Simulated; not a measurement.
# TlBi2: elastic constants, part 2 of 2

The task, for TlBi2: tighten the relaxation for response calculations and compute the elastic constants.

DFT LDA, scalar-relativistic, plane waves, PAW. Earlier steps stand in the parts before.

### 3 Strained cells: the elastic tensor

Contents of input.yaml:

```yaml
crystal:
  lattice:
    - [5.6008261682, 0.0, 0.0]
    - [-2.8004130841, 4.8504577438, 0.0]
    - [0.0, 0.0, 3.2822873157]
  atoms:
    - { symbol: Tl, position: [0.0, 0.0, 0.0] }
    - { symbol: Bi, position: [0.6666666667, 0.3333333333, 0.5] }
    - { symbol: Bi, position: [0.3333333333, 0.6666666667, 0.5] }
basis:
  ecutwfc: 420
kpoints:
  mp_grid: { grid: [9, 9, 12] }
hamiltonian:
  xc: lda
scf:
  occupations: { method: fermi_dirac, width: 0.15 }
output:
  forces: true
  stress: true
  eigenvalues: true
elastic:
  mode: relaxed_ion
  amplitude: 0.005
  stencil: two_point
```

Launch:

```bash
$ dft run input.yaml --threads 2 --pin off --max-ram 5120MiB --backend cpu --events-out ev --progress --plain --runs-dir out
```

The program printed:

```text
Warning: RAYON_NUM_THREADS=2 ignored (pool sized by the plan → 2); use --threads N
band count auto-derived: 28 (N_el = 43.0; filled up to band 22; 26 by the electrons, moments and atoms)
Engine: dft, x86_64-unknown-linux-gnu
Pseudopotentials: kind: paw
Pseudopotential: Tl, paw, valence charge 13, recommended cutoff 420 eV (normal), Tl.paw
Pseudopotential: Bi, paw, valence charge 15, recommended cutoff 420 eV (normal), Bi.paw
Functional definition: SPW92
  exchange = slater_x
  correlation = pw_c
Crystal: 3 atoms, lattice volume = 89.168 Å³
Basis set: ecut = 420 eV, 1727 PW (Γ)
Bands: 28, of which v1, the nominal top of the filled ones, is band 22 counted from 1 (21 counted from 0)
Symmetry: 24 space group operations
Space group: P6/mmm (ITA 191), of the structure as read, at distance tolerance 4.5e-5 Å
k-points: 84 of 972
Non-local potential: Tl, projectors of the file, l = 0: 2, l = 1: 2, l = 2: 2, l = 3: 1
Non-local potential: Bi, projectors of the file, l = 0: 2, l = 1: 2, l = 2: 2, l = 3: 2
PAW form: soft (Blöchl's): semilocal exchange-correlation on the pseudo side does not see the compensation charge
PAW frozen core: Tl, regenerated for the run's functional, and the local potential with it (the file was generated under x = pbe(κ = 0.804, μ = 0.2195149727645171), c = pbe(β = 0.06672455060314922))
PAW frozen core: Bi, regenerated for the run's functional, and the local potential with it (the file was generated under x = pbe(κ = 0.804, μ = 0.2195149727645171), c = pbe(β = 0.06672455060314922))
PAW one-centre angular grid: Tl, 590 points (default); XC on 64 Gauss nodes
PAW one-centre angular grid: Bi, 590 points (default); XC on 64 Gauss nodes
Initial density: superposition of atomic densities (neutral atoms: chi_scale 0, normalization atom), corrected by the library's trained network
Initial wavefunctions: pseudopotential atomic-orbital guess
Functional: x = slater, c = lda
SCF iter   1: F=—  HF=-35318.432184 eV  |F-HF|=—  |Δ(HF+E_count)|=         —  Δρ=4.08e-3  dr2=1.07e-2  ethr=1.77e-3  ⟨swp⟩=7.5  Hψ=11589  notcnv=0
preconditioner: auto → Kerker (q_TF=auto, 2.416 Å⁻¹)  [metal: Δε(μ)=0.019 eV  Ē_g=18.593 eV  σ=0.150 eV  W_gap=0.03  n_scr=26 (ndim 8)  ℏωp=25.8 eV  f_vac=0.000  D(μ)=1.37/eV (n_scr^D=6)]
SCF iter   2: F=—  HF=-35318.428511 eV  |F-HF|=—  |Δ(HF+E_count)|=   3.67e-3  Δρ=2.00e-3  dr2=2.40e-3  ethr=2.50e-5  ⟨swp⟩=2.0  Hψ=3529  notcnv=0
SCF iter   3: F=—  HF=-35318.427803 eV  |F-HF|=—  |Δ(HF+E_count)|=   7.08e-4  Δρ=3.12e-4  dr2=1.06e-4  ethr=5.59e-6  ⟨swp⟩=3.0  Hψ=4780  notcnv=0
SCF iter   4: F=—  HF=-35318.427780 eV  |F-HF|=—  |Δ(HF+E_count)|=   2.28e-5  Δρ=1.18e-4  dr2=1.80e-5  ethr=2.47e-7  ⟨swp⟩=2.3  Hψ=3660  notcnv=0
SCF iter   5: F=—  HF=-35318.427782 eV  |F-HF|=—  |Δ(HF+E_count)|=   1.30e-6  Δρ=2.99e-5  dr2=1.98e-6  ethr=4.19e-8  ⟨swp⟩=1.4  Hψ=2473  notcnv=0
SCF iter   6: F=—  HF=-35318.427778 eV  |F-HF|=—  |Δ(HF+E_count)|=   3.63e-6  Δρ=7.73e-6  dr2=9.27e-8  ethr=4.61e-9  ⟨swp⟩=2.1  Hψ=2769  notcnv=0
SCF iter   7: F=—  HF=-35318.427778 eV  |F-HF|=—  |Δ(HF+E_count)|=   1.40e-8  Δρ=1.69e-6  dr2=3.40e-9  ethr=2.16e-10  ⟨swp⟩=2.5  Hψ=3285  notcnv=0
SCF iter   8: F=—  HF=-35318.427778 eV  |F-HF|=—  |Δ(HF+E_count)|=  6.98e-10  Δρ=4.47e-7  dr2=1.88e-10  ethr=7.91e-12  ⟨swp⟩=2.0  Hψ=3216  notcnv=0
SCF iter   9: F=—  HF=-35318.427778 eV  |F-HF|=—  |Δ(HF+E_count)|=  5.82e-11  Δρ=5.77e-8  dr2=3.34e-12  ethr=4.36e-13 (applied; sched 1.00e-12)  ⟨swp⟩=2.0  Hψ=4180  notcnv=0
SCF iter  10: F=—  HF=-35318.427778 eV  |F-HF|=—  |Δ(HF+E_count)|=    0.00e0  Δρ=1.29e-8  dr2=1.54e-13  ethr=7.76e-15 (applied; sched 1.00e-12)  ⟨swp⟩=2.1  Hψ=3509  notcnv=0  defer=6
SCF iter  11: F=-35318.427778 eV  HF=-35318.427778 eV  |F-HF|=1.46e-11  |Δ(HF+E_count)|=    0.00e0  Δρ=1.87e-9  dr2=2.88e-15  ethr=1.00e-12  ⟨swp⟩=4.4  Hψ=8382  notcnv=0
SCF 1 converged in 11 iterations: F = -35318.427778 eV  dr2 = 2.88e-15
Crystal: 3 atoms, lattice volume = 88.723 Å³
Basis set: ecut = 420 eV, 1719 PW (Γ)
Symmetry: 8 space group operations
k-points: 175 of 972
Initial density: handed on by an earlier stage of this run
Initial wavefunctions: pseudopotential atomic-orbital guess (no wavefunctions were taken with the density)
iter 1 solved again at ethr=9.29e-5 eV; its pass at ethr=3.10e-3 eV (dr2=3.99e-2 eV) is discarded
SCF iter   1: F=—  HF=-35318.447318 eV  |F-HF|=—  |Δ(HF+E_count)|=         —  Δρ=7.43e-3  dr2=4.09e-2  ethr=9.29e-5  ⟨swp⟩=1.1  Hψ=29994  notcnv=0
preconditioner: auto → Kerker (q_TF=auto, 2.418 Å⁻¹)  [metal: Δε(μ)=0.003 eV  Ē_g=18.525 eV  σ=0.150 eV  W_gap=0.01  n_scr=26 (ndim 8)  ℏωp=25.9 eV  f_vac=0.000  D(μ)=1.36/eV (n_scr^D=6)]
SCF iter   2: F=—  HF=-35318.432188 eV  |F-HF|=—  |Δ(HF+E_count)|=   1.51e-2  Δρ=3.51e-3  dr2=1.06e-2  ethr=9.29e-5  ⟨swp⟩=2.0  Hψ=8318  notcnv=0
SCF iter   3: F=—  HF=-35318.427382 eV  |F-HF|=—  |Δ(HF+E_count)|=   4.81e-3  Δρ=6.16e-4  dr2=4.76e-4  ethr=2.46e-5  ⟨swp⟩=2.1  Hψ=8193  notcnv=0
SCF iter   4: F=—  HF=-35318.427223 eV  |F-HF|=—  |Δ(HF+E_count)|=   1.59e-4  Δρ=1.30e-4  dr2=1.63e-5  ethr=1.11e-6  ⟨swp⟩=3.0  Hψ=8891  notcnv=0
SCF iter   5: F=—  HF=-35318.427227 eV  |F-HF|=—  |Δ(HF+E_count)|=   3.93e-6  Δρ=2.74e-5  dr2=6.15e-7  ethr=3.79e-8  ⟨swp⟩=2.1  Hψ=6105  notcnv=0
SCF iter   6: F=—  HF=-35318.427216 eV  |F-HF|=—  |Δ(HF+E_count)|=   1.11e-5  Δρ=4.96e-6  dr2=2.23e-8  ethr=1.43e-9  ⟨swp⟩=2.4  Hψ=9136  notcnv=0
SCF iter   7: F=—  HF=-35318.427216 eV  |F-HF|=—  |Δ(HF+E_count)|=   1.47e-9  Δρ=1.03e-6  dr2=1.23e-9  ethr=5.19e-11  ⟨swp⟩=2.9  Hψ=9302  notcnv=0
SCF iter   8: F=—  HF=-35318.427216 eV  |F-HF|=—  |Δ(HF+E_count)|=  1.38e-10  Δρ=3.30e-7  dr2=1.00e-10  ethr=2.86e-12  ⟨swp⟩=2.0  Hψ=6371  notcnv=0
SCF iter   9: F=—  HF=-35318.427216 eV  |F-HF|=—  |Δ(HF+E_count)|=  3.64e-11  Δρ=7.16e-8  dr2=5.67e-12  ethr=2.33e-13 (applied; sched 1.00e-12)  ⟨swp⟩=2.0  Hψ=6791  notcnv=0
SCF iter  10: F=—  HF=-35318.427216 eV  |F-HF|=—  |Δ(HF+E_count)|=  2.18e-11  Δρ=1.91e-8  dr2=4.29e-13  ethr=1.32e-14 (applied; sched 1.00e-12)  ⟨swp⟩=2.2  Hψ=6761  notcnv=0
SCF iter  11: F=-35318.427216 eV  HF=-35318.427216 eV  |F-HF|=7.28e-12  |Δ(HF+E_count)|=    0.00e0  Δρ=3.83e-9  dr2=3.02e-14  ethr=1.00e-12  ⟨swp⟩=4.4  Hψ=16885  notcnv=0
SCF 2 converged in 11 iterations: F = -35318.427216 eV  dr2 = 3.02e-14
relax step   1: F+E_penalty+E_count = -35318.42721604 eV  Δ(F+E_penalty+E_count) = +0.000e0 eV  max|allowed force component| = 1.263e-2 eV/Å  Δτ_max = 0.0000 Å  (11 SCF iters, accepted)
Initial wavefunctions: those handed on with the density
iter 1 solved again at ethr=1.07e-8 eV; its pass at ethr=3.10e-3 eV (dr2=4.59e-6 eV) is discarded
SCF iter   1: F=—  HF=-35318.427239 eV  |F-HF|=—  |Δ(HF+E_count)|=         —  Δρ=8.01e-5  dr2=5.10e-6  ethr=1.07e-8  ⟨swp⟩=3.0  Hψ=23132  notcnv=0  defer=4
preconditioner: auto → Kerker (q_TF=auto, 2.418 Å⁻¹)  [metal: Δε(μ)=0.003 eV  Ē_g=18.642 eV  σ=0.150 eV  W_gap=0.01  n_scr=26 (ndim 8)  ℏωp=25.9 eV  f_vac=0.000  D(μ)=1.37/eV (n_scr^D=6)]
SCF iter   2: F=—  HF=-35318.427250 eV  |F-HF|=—  |Δ(HF+E_count)|=   1.07e-5  Δρ=4.24e-5  dr2=1.32e-6  ethr=1.07e-8  ⟨swp⟩=2.1  Hψ=8398  notcnv=0  defer=4
SCF iter   3: F=—  HF=-35318.427245 eV  |F-HF|=—  |Δ(HF+E_count)|=   4.49e-6  Δρ=7.77e-6  dr2=5.50e-8  ethr=3.06e-9  ⟨swp⟩=2.0  Hψ=6772  notcnv=0  defer=4
SCF iter   4: F=—  HF=-35318.427245 eV  |F-HF|=—  |Δ(HF+E_count)|=  1.67e-10  Δρ=1.52e-6  dr2=5.09e-9  ethr=1.28e-10  ⟨swp⟩=2.0  Hψ=6540  notcnv=0  defer=4
SCF iter   5: F=—  HF=-35318.427245 eV  |F-HF|=—  |Δ(HF+E_count)|=  8.59e-10  Δρ=5.26e-7  dr2=3.92e-10  ethr=1.18e-11  ⟨swp⟩=2.6  Hψ=8776  notcnv=0  defer=4
SCF iter   6: F=—  HF=-35318.427245 eV  |F-HF|=—  |Δ(HF+E_count)|=  1.31e-10  Δρ=1.26e-7  dr2=2.48e-11  ethr=9.12e-13 (applied; sched 1.00e-12)  ⟨swp⟩=3.0  Hψ=9094  notcnv=0  defer=4
SCF iter   7: F=—  HF=-35318.427245 eV  |F-HF|=—  |Δ(HF+E_count)|=  7.28e-12  Δρ=2.78e-8  dr2=9.09e-13  ethr=5.78e-14 (applied; sched 1.00e-12)  ⟨swp⟩=2.5  Hψ=8554  notcnv=0  defer=8
SCF iter   8: F=-35318.427245 eV  HF=-35318.427245 eV  |F-HF|=7.28e-12  |Δ(HF+E_count)|=  7.28e-12  Δρ=6.57e-9  dr2=7.01e-14  ethr=1.00e-12  ⟨swp⟩=4.9  Hψ=17956  notcnv=0
SCF 3 converged in 8 iterations: F = -35318.427245 eV  dr2 = 7.01e-14
relax step   2: F+E_penalty+E_count = -35318.42724504 eV  Δ(F+E_penalty+E_count) = -2.900e-5 eV  max|allowed force component| = 2.362e-3 eV/Å  Δτ_max = 0.0028 Å  (8 SCF iters, accepted)
SCF iter   1: F=—  HF=-35318.427246 eV  |F-HF|=—  |Δ(HF+E_count)|=         —  Δρ=1.25e-5  dr2=1.25e-7  ethr=2.94e-9  ⟨swp⟩=8.1  Hψ=23611  notcnv=0  defer=4
preconditioner: auto → Kerker (q_TF=auto, 2.418 Å⁻¹)  [metal: Δε(μ)=0.004 eV  Ē_g=18.642 eV  σ=0.150 eV  W_gap=0.01  n_scr=26 (ndim 8)  ℏωp=25.9 eV  f_vac=0.000  D(μ)=1.37/eV (n_scr^D=6)]
SCF iter   2: F=—  HF=-35318.427246 eV  |F-HF|=—  |Δ(HF+E_count)|=   2.91e-8  Δρ=6.72e-6  dr2=3.29e-8  ethr=2.92e-10  ⟨swp⟩=2.2  Hψ=10188  notcnv=0  defer=4
SCF iter   3: F=—  HF=-35318.427246 eV  |F-HF|=—  |Δ(HF+E_count)|=   7.87e-9  Δρ=1.20e-6  dr2=1.34e-9  ethr=7.65e-11  ⟨swp⟩=2.0  Hψ=7153  notcnv=0  defer=4
SCF iter   4: F=—  HF=-35318.427246 eV  |F-HF|=—  |Δ(HF+E_count)|=  2.33e-10  Δρ=2.32e-7  dr2=1.23e-10  ethr=3.12e-12  ⟨swp⟩=2.0  Hψ=6204  notcnv=0  defer=4
SCF iter   5: F=—  HF=-35318.427246 eV  |F-HF|=—  |Δ(HF+E_count)|=  4.37e-11  Δρ=7.90e-8  dr2=8.78e-12  ethr=2.86e-13 (applied; sched 1.00e-12)  ⟨swp⟩=2.7  Hψ=8346  notcnv=0  defer=5
SCF iter   6: F=—  HF=-35318.427246 eV  |F-HF|=—  |Δ(HF+E_count)|=  7.28e-12  Δρ=2.15e-8  dr2=6.45e-13  ethr=2.04e-14 (applied; sched 1.00e-12)  ⟨swp⟩=2.3  Hψ=7277  notcnv=0  defer=10
SCF iter   7: F=-35318.427246 eV  HF=-35318.427246 eV  |F-HF|=1.46e-11  |Δ(HF+E_count)|=    0.00e0  Δρ=4.88e-9  dr2=2.71e-14  ethr=1.00e-12  ⟨swp⟩=5.0  Hψ=17979  notcnv=0
SCF 4 converged in 7 iterations: F = -35318.427246 eV  dr2 = 2.71e-14
relax step   3: F+E_penalty+E_count = -35318.42724609 eV  Δ(F+E_penalty+E_count) = -1.043e-6 eV  max|allowed force component| = 1.033e-5 eV/Å  Δτ_max = 0.0004 Å  (7 SCF iters, accepted)
[... 20 lines left out ...]
relax step   1: F+E_penalty+E_count = -35318.42723130 eV  Δ(F+E_penalty+E_count) = +0.000e0 eV  max|allowed force component| = 1.169e-2 eV/Å  Δτ_max = 0.0000 Å  (11 SCF iters, accepted)
[... 11 lines left out ...]
relax step   2: F+E_penalty+E_count = -35318.42725831 eV  Δ(F+E_penalty+E_count) = -2.701e-5 eV  max|allowed force component| = 6.803e-4 eV/Å  Δτ_max = 0.0022 Å  (8 SCF iters, accepted)
[... 8 lines left out ...]
relax step   3: F+E_penalty+E_count = -35318.42725840 eV  Δ(F+E_penalty+E_count) = -9.232e-8 eV  max|allowed force component| = 3.040e-6 eV/Å  Δτ_max = 0.0001 Å  (6 SCF iters, accepted)
[... 41 lines left out ...]
relax step   1: F+E_penalty+E_count = -35318.42770887 eV  Δ(F+E_penalty+E_count) = +0.000e0 eV  max|allowed force component| = 6.963e-5 eV/Å  Δτ_max = 0.0000 Å  (9 SCF iters, accepted)
[... 8 lines left out ...]
relax step   2: F+E_penalty+E_count = -35318.42770887 eV  Δ(F+E_penalty+E_count) = -9.240e-10 eV  max|allowed force component| = 1.082e-5 eV/Å  Δτ_max = 0.0000 Å  (5 SCF iters, accepted)
[... 16 lines left out ...]
relax step   1: F+E_penalty+E_count = -35318.42770887 eV  Δ(F+E_penalty+E_count) = +0.000e0 eV  max|allowed force component| = 6.963e-5 eV/Å  Δτ_max = 0.0000 Å  (9 SCF iters, accepted)
iter 1 solved again at ethr=1.00e-12 eV; its pass at ethr=3.10e-3 eV (dr2=3.10e-10 eV) is discarded
SCF iter   1: F=—  HF=-35318.427709 eV  |F-HF|=—  |Δ(HF+E_count)|=         —  Δρ=4.43e-7  dr2=1.56e-10  ethr=1.00e-12  ⟨swp⟩=4.0  Hψ=45105  notcnv=0
SCF iter   2: F=—  HF=-35318.427709 eV  |F-HF|=—  |Δ(HF+E_count)|=  5.09e-11  Δρ=2.32e-7  dr2=4.00e-11  ethr=3.63e-13 (applied; sched 1.00e-12)  ⟨swp⟩=2.2  Hψ=13037  notcnv=0
SCF iter   3: F=—  HF=-35318.427709 eV  |F-HF|=—  |Δ(HF+E_count)|=  7.28e-12  Δρ=4.34e-8  dr2=1.79e-12  ethr=9.29e-14 (applied; sched 1.00e-12)  ⟨swp⟩=2.0  Hψ=10576  notcnv=0
SCF iter   4: F=—  HF=-35318.427709 eV  |F-HF|=—  |Δ(HF+E_count)|=    0.00e0  Δρ=8.79e-9  dr2=1.73e-13  ethr=4.17e-15 (applied; sched 1.00e-12)  ⟨swp⟩=2.0  Hψ=10022  notcnv=0
SCF iter   5: F=-35318.427709 eV  HF=-35318.427709 eV  |F-HF|=7.28e-12  |Δ(HF+E_count)|=  2.18e-11  Δρ=3.09e-9  dr2=1.20e-14  ethr=1.00e-12  ⟨swp⟩=4.1  Hψ=23836  notcnv=0
SCF 16 converged in 5 iterations: F = -35318.427709 eV  dr2 = 1.20e-14
relax step   2: F+E_penalty+E_count = -35318.42770887 eV  Δ(F+E_penalty+E_count) = -9.095e-10 eV  max|allowed force component| = 1.082e-5 eV/Å  Δτ_max = 0.0000 Å  (5 SCF iters, accepted)
iter 1 solved again at ethr=1.00e-12 eV; its pass at ethr=3.10e-3 eV (dr2=7.00e-14 eV) is discarded
SCF iter   1: F=—  HF=-35318.427709 eV  |F-HF|=—  |Δ(HF+E_count)|=         —  Δρ=3.08e-9  dr2=1.18e-14  ethr=1.00e-12  ⟨swp⟩=3.0  Hψ=40387  notcnv=0
SCF iter   2: F=-35318.427709 eV  HF=-35318.427709 eV  |F-HF|=0.00e0  |Δ(HF+E_count)|=  1.24e-10  Δρ=1.83e-9  dr2=6.35e-15  ethr=1.00e-12  ⟨swp⟩=5.7  Hψ=30810  notcnv=0
SCF 17 converged in 2 iterations: F = -35318.427709 eV  dr2 = 6.35e-15
SCF converged after 11 iterations
Free energy (F): -35318.427778 eV
Harris-Foulkes:  -35318.427778 eV  (|F-HF|=1.46e-11)
Internal energy: -35318.325364 eV  (E = F + TS)
E sigma→0 (E₀):  -35318.376571 eV
Entropy (-TS):   -0.102414 eV (-34.138 meV/atom)
Fermi energy:    11.293387 eV
--- Per-component energies (eV) ---
  E_band       = -156.421215
  E_kinetic    = 941.305700
  E_local      = -3672.497064  (includes V_loc(G=0)·N_el)
  E_nonlocal   = 1448.281090
  E_hartree    = 1206.134311
  E_xc         = -531.586763
  E_vxc        = -434.420788  (∫ρ·V_xc dr)
  E_paw        = -30572.645669  (= ΣΔE_a)
  E_vpaw       = -851.357764  (= ΣTr[D̂ρ^β])
  E_aug_tail   = -0.001010  (compensation charges beyond the density's cutoff)
  E_ewald      = -4137.164628
  E_core_change = -0.151331  (= ΣΔE_core)
  E_smearing   = -0.102414  (= −TS)
  E_closure    = -0.000000  (closes the sum)
  Σ components = -35318.427778   (vs F -35318.427778, Δ=0.00e0)
--- Forces (eV/Å), atoms counted from 1 ---
  atom   1  Tl    -0.00000000    -0.00000000     0.00000000
  atom   2  Bi    -0.00000000    -0.00000000     0.00000000
  atom   3  Bi     0.00000000     0.00000000     0.00000000
  max |Σ_I F_I| component: 1.85e-17 eV/Å
--- Stress (GPa, compression-positive) ---
        0.000422       0.000000       0.000000
        0.000000       0.000422       0.000000
        0.000000       0.000000      -0.002927
  P = ⅓ Tr σ = -0.0007 GPa (-0.007 kbar)
--- Band table (eV; the first three rows and the last of 84) ---
  k-point 0: bands = ["-11.6852", "-11.5686", "-11.5491", "-11.5491", "-11.4642", "-11.4642", "-11.4505", "-11.4505", "-11.4033", "-11.4033", "-1.9982", "-0.5103", "-0.1489", "-0.1489", "0.0515", "0.0515", "1.2429", "5.1209", "7.9429", "7.9429", "9.1984", "9.1984", "13.8811", "17.3019", "18.1511", "18.1511", "18.4003", "20.7975"]
  k-point 1: bands = ["-11.6681", "-11.5499", "-11.5485", "-11.5485", "-11.4707", "-11.4707", "-11.4499", "-11.4499", "-11.4087", "-11.4087", "-1.9108", "-0.4603", "-0.1438", "-0.1438", "0.0285", "0.0285", "1.3239", "5.1792", "8.0239", "8.0239", "9.3204", "9.3204", "12.9144", "16.3278", "18.1117", "18.1117", "19.4502", "19.7339"]
  k-point 2: bands = ["-11.6216", "-11.5468", "-11.5468", "-11.4990", "-11.4883", "-11.4883", "-11.4486", "-11.4486", "-11.4233", "-11.4233", "-1.6534", "-0.3234", "-0.1298", "-0.1298", "-0.0332", "-0.0332", "1.5626", "5.3427", "8.2581", "8.2581", "9.6801", "9.6801", "11.2118", "14.4563", "17.5296", "17.7964", "17.7964", "19.5564"]
  k-point 83: bands = ["-11.6135", "-11.5707", "-11.5233", "-11.5233", "-11.5227", "-11.5227", "-11.4744", "-11.3627", "-11.3248", "-11.3248", "-0.3828", "-0.3828", "-0.0790", "-0.0790", "0.2046", "1.3934", "1.3934", "6.5432", "7.3472", "7.3472", "7.4339", "11.9825", "11.9825", "12.5915", "14.5473", "14.5473", "16.3094", "16.4541"]
--- Elastic constants: 3 strain directions × 2 members + reference (group order 24) ---
  dense FFT box of the reference and of every strained cell: 40×40×24
  strains applied: 11, 33, 23; error gains: componentwise 1.00 (the most a stress slope's error grows in a printed constant), spectral 1.41 (1 for all six strains in a standard setting)
  C = ∂σ_k/∂η_j (tension-positive GPa; Voigt order 11 22 33 23 13 12):
        75.940     51.927     30.335      0.000      0.000      0.000
        51.927     75.940     30.335      0.000      0.000      0.000
        30.375     30.375     93.781      0.000      0.000      0.000
         0.000      0.000      0.000     10.310     -0.000      0.000
         0.000      0.000      0.000     -0.000     10.310      0.000
         0.000      0.000      0.000      0.000      0.000     12.007
  reference stress σ⁰ (GPa):     -0.000     -0.000      0.003     -0.000     -0.000     -0.000
  C* (energy form; C + prestress term) asymmetry max|C*_kj − C*_jk| = 4.281e-2 GPa — a small one proves nothing (zero by symmetry where the batch's group is 432, −43m or m−3m); a large one is finite-difference/SCF noise where every solve meets its electron count
  moduli (Voigt/Reuss/Hill, GPa): K = 52.33/52.31/52.32   G = 15.39/12.77/14.08   E = 38.77   ν = 0.376
  mechanically stable: yes (min eigenvalue of sym C = 10.31 GPa)
  the stresses are not corrected for the forces that the relaxations left standing (`elastic.f_tol`)
  strain η (Voigt 11):  stress-route row diagonal C_11 = 75.94 GPa, energy-path curvature d²(F+E_count+ΔE)/dδ²/Ω₀ = 75.96 GPa
         δ    σ_11 (GPa)             F (eV)   n_scf  n_hpsi   n_pw
    -5.000e-3      -0.3849      -35318.4272461       2   48775   1754   relax 3 steps, max|allowed force component| 1.03e-5 eV/Å
     5.000e-3       0.3745      -35318.4272584       2   48749   1774   relax 3 steps, max|allowed force component| 3.04e-6 eV/Å
  strain η (Voigt 33):  stress-route row diagonal C_33 = 93.78 GPa, energy-path curvature d²(F+E_count+ΔE)/dδ²/Ω₀ = 93.75 GPa
         δ    σ_33 (GPa)             F (eV)   n_scf  n_hpsi   n_pw
    -5.000e-3      -0.4808      -35318.4271207       9   45487   1756   relax 0 steps, max|allowed force component| 3.89e-16 eV/Å
     5.000e-3       0.4570      -35318.4271310       6   33843   1776   relax 0 steps, max|allowed force component| 1.48e-16 eV/Å
  strain η (Voigt 23):  stress-route row diagonal C_44 = 10.31 GPa, energy-path curvature d²(F+E_count+ΔE)/dδ²/Ω₀ = 10.31 GPa
         δ    σ_23 (GPa)             F (eV)   n_scf  n_hpsi   n_pw
    -5.000e-3      -0.0515      -35318.4277089       2   76693   1761   relax 2 steps, max|allowed force component| 1.08e-5 eV/Å
     5.000e-3       0.0515      -35318.4277089       2   76659   1761   relax 2 steps, max|allowed force component| 1.08e-5 eV/Å
```

Wall time 7.2 min (2 threads of Intel Xeon at 2.50GHz (Skylake/Cascade Lake), shared host); peak memory 0.83 GiB.

Derived from the tensor and the density, 11.590 g/cm³, with v_l = √((B+4G/3)/ρ), v_t = √(G/ρ), v_m = [(2/v_t³+1/v_l³)/3]^(−1/3) and Θ = (ħ/k_B)·v_m·(6π²n/V)^(1/3):

| quantity | value |
| --- | --- |
| bulk modulus B | 52.3 GPa |
| shear modulus G | 14.1 GPa |
| B/G | 3.72 |
| universal anisotropy index | 1.03 |
| sound speeds v_l, v_t | 2477, 1102 m/s |
| Debye temperature Θ | 120 K |

Young's modulus by Cartesian direction:

| direction | E (GPa) |
| --- | --- |
| (1, 0, 0) | 39 |
| (0, 1, 0) | 39 |
| (0, 0, 1) | 79 |
| (1, 1, 0) | 39 |
| (1, 0, 1) | 31 |
| (0, 1, 1) | 31 |
| (1, 1, 1) | 30 |

### 4 Outcome

This closing draws on all 2 parts.

| quantity | value |
| --- | --- |
| C11, C12, C44 (relaxed-ion) | 76, 52, 10 GPa |
| C33, C13, C66 (relaxed-ion) | 94, 30, 12 GPa |
| B, G, E (Hill) (relaxed-ion) | 52, 14, 39 GPa |
| Poisson ratio (relaxed-ion) | 0.38 |
| Debye temperature | 120 K |

In words: The tensor is positive definite (least eigenvalue 10 GPa), so the crystal resists every homogeneous strain. B/G = 3.72 lies over 1.75, which by Pugh's rule of thumb suggests ductile behaviour; Young's modulus ranges from about 30 to 79 GPa with direction. Measured Debye temperature of TlBi2: 104 K (ceramic; “Superconductivity in TlBi2 with a large Kadowaki-Woods ratio”, 2022, arxiv:2204.04863). This calculation gives 120 K (+14.9 %). The runs treat Bi, Tl without spin-orbit coupling. Measured lattice constant a of TlBi2: 5.68 Å (powder; “Superconductivity in TlBi2 with a large Kadowaki-Woods ratio”, 2022, arxiv:2204.04863). This calculation gives 5.601 Å (-1.4 %). That is the cell relaxed with LDA. Against the measured lattice constant c of TlBi2, 3.37 Å (powder; “Superconductivity in TlBi2 with a large Kadowaki-Woods ratio”, 2022, arxiv:2204.04863), the calculated 3.282 Å is off by -2.6 %. The calculation is for a static lattice.
